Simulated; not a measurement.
# 64-atom supercell of zincblende InSb

Aim: the perfect cell at several levels of theory (PBEsol, HSE06 and r²SCAN), as the reference that defects and stacks are counted from.

Program: an electronic-structure code, PAW, plane waves. These are calculated values, not measurements.

**The experiment to reproduce.**

From “Electronic Structure and Epitaxy of CdTe Shells on InSb Nanowires”, 2021, arxiv:2111.05126, for a bulk crystal of In32Sb32: band gap 0.24 eV.

The results are compared with them further down.

## (1) Starting point

64 atoms (32 In, 32 Sb); a = 13.040 Å, b = 13.040 Å, c = 13.040 Å, α = 90.00°, β = 90.00°, γ = 90.00°.

Plan of the steps: (2) PBEsol cell relaxation at the single k point (½, ½, ½), on 1 × NVIDIA GB300 with 8 threads of Arm Neoverse-V2; (3) HSE06 single point at the Γ point alone, on 1 × NVIDIA GB300 with 8 threads of Arm Neoverse-V2; (4) r²SCAN single point at the Γ point alone, on 1 × NVIDIA GB300 with 8 threads of Arm Neoverse-V2.

## (2) Relaxing cell and atoms with PBEsol

Contents of in.yaml:

```yaml
crystal:
  lattice:
    - [13.040171, 0.000000, 0.000000]
    - [0.000000, 13.040171, 0.000000]
    - [0.000000, 0.000000, 13.040171]
  atoms:
    - { symbol: In, position: [0.000000, 0.000000, 0.000000] }
    - { symbol: In, position: [0.000000, 0.000000, 0.500000] }
    - { symbol: In, position: [0.000000, 0.500000, 0.000000] }
    - { symbol: In, position: [0.000000, 0.500000, 0.500000] }
    - { symbol: In, position: [0.500000, 0.000000, 0.000000] }
    - { symbol: In, position: [0.500000, 0.000000, 0.500000] }
    - { symbol: In, position: [0.500000, 0.500000, 0.000000] }
    - { symbol: In, position: [0.500000, 0.500000, 0.500000] }
    - { symbol: In, position: [0.250000, 0.250000, 0.000000] }
    - { symbol: In, position: [0.250000, 0.250000, 0.500000] }
    - { symbol: In, position: [0.250000, 0.750000, 0.000000] }
    - { symbol: In, position: [0.250000, 0.750000, 0.500000] }
    - { symbol: In, position: [0.750000, 0.250000, 0.000000] }
    - { symbol: In, position: [0.750000, 0.250000, 0.500000] }
    - { symbol: In, position: [0.750000, 0.750000, 0.000000] }
    - { symbol: In, position: [0.750000, 0.750000, 0.500000] }
    - { symbol: In, position: [0.250000, 0.000000, 0.250000] }
    - { symbol: In, position: [0.250000, 0.000000, 0.750000] }
    - { symbol: In, position: [0.250000, 0.500000, 0.250000] }
    - { symbol: In, position: [0.250000, 0.500000, 0.750000] }
    - { symbol: In, position: [0.750000, 0.000000, 0.250000] }
    - { symbol: In, position: [0.750000, 0.000000, 0.750000] }
    - { symbol: In, position: [0.750000, 0.500000, 0.250000] }
    - { symbol: In, position: [0.750000, 0.500000, 0.750000] }
    - { symbol: In, position: [0.000000, 0.250000, 0.250000] }
    - { symbol: In, position: [0.000000, 0.250000, 0.750000] }
    - { symbol: In, position: [0.000000, 0.750000, 0.250000] }
    - { symbol: In, position: [0.000000, 0.750000, 0.750000] }
    - { symbol: In, position: [0.500000, 0.250000, 0.250000] }
    - { symbol: In, position: [0.500000, 0.250000, 0.750000] }
    - { symbol: In, position: [0.500000, 0.750000, 0.250000] }
    - { symbol: In, position: [0.500000, 0.750000, 0.750000] }
    - { symbol: Sb, position: [0.125000, 0.125000, 0.125000] }
    - { symbol: Sb, position: [0.125000, 0.125000, 0.625000] }
    - { symbol: Sb, position: [0.125000, 0.625000, 0.125000] }
    - { symbol: Sb, position: [0.125000, 0.625000, 0.625000] }
    - { symbol: Sb, position: [0.625000, 0.125000, 0.125000] }
    - { symbol: Sb, position: [0.625000, 0.125000, 0.625000] }
    - { symbol: Sb, position: [0.625000, 0.625000, 0.125000] }
    - { symbol: Sb, position: [0.625000, 0.625000, 0.625000] }
    - { symbol: Sb, position: [0.375000, 0.375000, 0.125000] }
    - { symbol: Sb, position: [0.375000, 0.375000, 0.625000] }
    - { symbol: Sb, position: [0.375000, 0.875000, 0.125000] }
    - { symbol: Sb, position: [0.375000, 0.875000, 0.625000] }
    - { symbol: Sb, position: [0.875000, 0.375000, 0.125000] }
    - { symbol: Sb, position: [0.875000, 0.375000, 0.625000] }
    - { symbol: Sb, position: [0.875000, 0.875000, 0.125000] }
    - { symbol: Sb, position: [0.875000, 0.875000, 0.625000] }
    - { symbol: Sb, position: [0.375000, 0.125000, 0.375000] }
    - { symbol: Sb, position: [0.375000, 0.125000, 0.875000] }
    - { symbol: Sb, position: [0.375000, 0.625000, 0.375000] }
    - { symbol: Sb, position: [0.375000, 0.625000, 0.875000] }
    - { symbol: Sb, position: [0.875000, 0.125000, 0.375000] }
    - { symbol: Sb, position: [0.875000, 0.125000, 0.875000] }
    - { symbol: Sb, position: [0.875000, 0.625000, 0.375000] }
    - { symbol: Sb, position: [0.875000, 0.625000, 0.875000] }
    - { symbol: Sb, position: [0.125000, 0.375000, 0.375000] }
    - { symbol: Sb, position: [0.125000, 0.375000, 0.875000] }
    - { symbol: Sb, position: [0.125000, 0.875000, 0.375000] }
    - { symbol: Sb, position: [0.125000, 0.875000, 0.875000] }
    - { symbol: Sb, position: [0.625000, 0.375000, 0.375000] }
    - { symbol: Sb, position: [0.625000, 0.375000, 0.875000] }
    - { symbol: Sb, position: [0.625000, 0.875000, 0.375000] }
    - { symbol: Sb, position: [0.625000, 0.875000, 0.875000] }
kpoints:
  mp_grid: { grid: [1, 1, 1], shift: [0.5, 0.5, 0.5] }
hamiltonian:
  xc: pbesol
scf:
  occupations: { method: fermi_dirac, width: 0.01 }
relax:
  f_tol: 0.03
  max_steps: 80
  escape_saddle: false
  adjacent_minimum: "off"
  cell: { fix: [shape] }
output:
  forces: true
  eigenvalues: true
  populations: true
```

From the report of the run (the log itself wasn't saved):

| item | value |
| --- | --- |
| plane waves | 43507 |
| k points | 1 |
| bands | 538 |
| electrons | 896 |
| SCF iterations of the last step | 4 |
| free energy (eV) | -381872.2239 |
| E at zero smearing (eV) | -381872.2239 |
| Fermi energy (eV) | 7.073 |
| largest force (eV/Å) | 0.000 on atom 1 |
| pressure (GPa) | 0.00 |

It took 7 s on 1 × NVIDIA GB300 with 8 threads of Arm Neoverse-V2, shared host; peak host memory 2.4 GiB.

Step by step (solves on a freshly chosen basis count as rows, and their energies jump a little):

| accepted step | energy change (eV) | largest force component (eV/Å) | SCF cycles | pressure (GPa) |
| --- | --- | --- | --- | --- |
| 1 | 0.000 | 0.000 | 8 | 0.17 |
| 2 | -0.003 | 0.000 | 7 | 0.00 |
| 3 | -0.003 | 0.000 | 4 | 0.00 |

|  | before | after | change |
| --- | --- | --- | --- |
| a (Å) | 13.040 | 13.058 | +0.14 % |
| b (Å) | 13.040 | 13.058 | +0.14 % |
| c (Å) | 13.040 | 13.058 | +0.14 % |
| volume (Å³/atom) | 34.647 | 34.788 | +0.41 % |

Bond lengths by pair after relaxation (within a distance cut, which drops stretched bonds):

| pair | count | mean (Å) | spread (Å) | least | most |
| --- | --- | --- | --- | --- | --- |
| In–Sb | 128 | 2.827 | 0.000 | 2.827 | 2.827 |

Top filled level 6.405 eV, lowest empty level 7.733 eV: 1.33 eV apart at the single k point (½, ½, ½).

## (3) HSE06 single point

Changes to in.yaml since step 2:

```diff
@@ -2,5 +2,5 @@
   lattice:
-    - [13.040171, 0.000000, 0.000000]
-    - [0.000000, 13.040171, 0.000000]
-    - [0.000000, 0.000000, 13.040171]
+    - [13.057849, 0.000000, 0.000000]
+    - [0.000000, 13.057849, 0.000000]
+    - [0.000000, 0.000000, 13.057849]
   atoms:
@@ -71,13 +71,7 @@
 kpoints:
-  mp_grid: { grid: [1, 1, 1], shift: [0.5, 0.5, 0.5] }
+  mp_grid: { grid: [1, 1, 1] }
 hamiltonian:
-  xc: pbesol
+  xc: hse06
 scf:
   occupations: { method: fermi_dirac, width: 0.01 }
-relax:
-  f_tol: 0.03
-  max_steps: 80
-  escape_saddle: false
-  adjacent_minimum: "off"
-  cell: { fix: [shape] }
 output:
@@ -86 +80,2 @@
   populations: true
+  eigenstates: { kpoints: [[0, 0, 0]], e_range: [-6.0, 6.0], localisation: true }
```

From the report of the run (the log itself wasn't saved):

| item | value |
| --- | --- |
| plane waves | 43507 |
| k points | 1 |
| bands | 538 |
| electrons | 896 |
| SCF iterations | 19 |
| outer exchange loops | 2 |
| free energy (eV) | -386904.1273 |
| E at zero smearing (eV) | -386904.1273 |
| Fermi energy (eV) | 6.970 |
| largest force (eV/Å) | 0.000 on atom 1 |

Wall time 83 s (1 × NVIDIA GB300 with 8 threads of Arm Neoverse-V2, shared host); peak host memory 7.7 GiB.

The semilocal start had a very small gap; under exact exchange a lower state may exist.

Top filled level 6.767 eV, lowest empty level 7.161 eV: 0.39 eV apart at the Γ point alone.

Frontier states and how far they spread:

| level (eV) | spin | filling | atoms sharing it | main element | its share | largest atom |
| --- | --- | --- | --- | --- | --- | --- |
| 0.00 | both | 2.00 | 51.9 | Sb | 0.74 | – |
| 0.00 | both | 2.00 | 51.9 | Sb | 0.74 | – |
| 0.00 | both | 2.00 | 51.9 | Sb | 0.74 | – |
| 0.39 | both | 0.00 | 61.2 | In | 0.61 | – |

The forces are under 0.005 eV/Å at this level too; no stress was asked, so this says nothing of the cell.

## (4) r²SCAN on the same atoms

Changes to in.yaml since step 3:

```diff
@@ -73,3 +73,3 @@
 hamiltonian:
-  xc: hse06
+  xc: r2scan
 scf:
```

From the report of the run (the log itself wasn't saved):

| item | value |
| --- | --- |
| plane waves | 56619 |
| k points | 1 |
| bands | 538 |
| electrons | 896 |
| SCF iterations | 7 |
| free energy (eV) | -387561.0243 |
| E at zero smearing (eV) | -387561.0224 |
| Fermi energy (eV) | 6.987 |
| largest force (eV/Å) | 0.000 on atom 1 |

Run time: 9.7 s. Hardware: 1 × NVIDIA GB300 with 8 threads of Arm Neoverse-V2, shared host; peak host memory 5.2 GiB.

Spacing of the frontier levels at the Γ point alone: 0.09 eV (6.935 to 7.028 eV).

Frontier states and how far they spread:

| level (eV) | spin | filling | atoms sharing it | main element | its share | largest atom |
| --- | --- | --- | --- | --- | --- | --- |
| 0.00 | both | 1.99 | 51.3 | Sb | 0.75 | – |
| 0.00 | both | 1.99 | 51.3 | Sb | 0.75 | – |
| 0.00 | both | 1.99 | 51.3 | Sb | 0.75 | – |
| 0.09 | both | 0.03 | 60.8 | In | 0.61 | – |

The forces are under 0.005 eV/Å at this level too; no stress was asked, so this says nothing of the cell.

## (5) What came out

```
             level         time   k points  top filled to lowest empty (eV)  energy (eV/atom)  pressure (GPa)
PBEsol, relaxation    7 s (GPU)  (½, ½, ½)                             1.33        -5966.7535            0.00
             HSE06   83 s (GPU)          Γ                             0.39        -6045.3770               -
            r²SCAN  9.7 s (GPU)          Γ                             0.09        -6055.6410               -
```

```
     quantity                                                                         value
   relaxation                                              3 recorded steps, 0.00 eV gained
largest shift                                                                        0.00 Å
 relaxed cell  a = 13.058 Å, b = 13.058 Å, c = 13.058 Å, α = 90.00°, β = 90.00°, γ = 90.00°
```

**Reading.** Relaxation gains 0.00 eV and leaves the fractional positions as they were, while the volume changes by +0.4 %. At the same k points, r²SCAN gives a spacing 0.30 eV smaller than the 0.39 eV of HSE06. The relaxation ran on other k points, so part of any difference from the later rows can come from the mesh. A measured gap of In32Sb32 is 0.24 eV (quoted in “Electronic Structure and Epitaxy of CdTe Shells on InSb Nanowires”, 2021, arxiv:2111.05126); the HSE06 0.39 eV misses it by +63.9 %. Other levels miss it by -62 % (r²SCAN). The calculated gaps hold no lattice vibrations or excitons. Exact exchange costs time: HSE06 ran about 8.6 times as long as r²SCAN on the same kind of device. No spin–orbit coupling is included; with elements this heavy it would shift the edges. With one k point the spacing samples only the states that fold onto it, so it can exceed the gap over the zone.
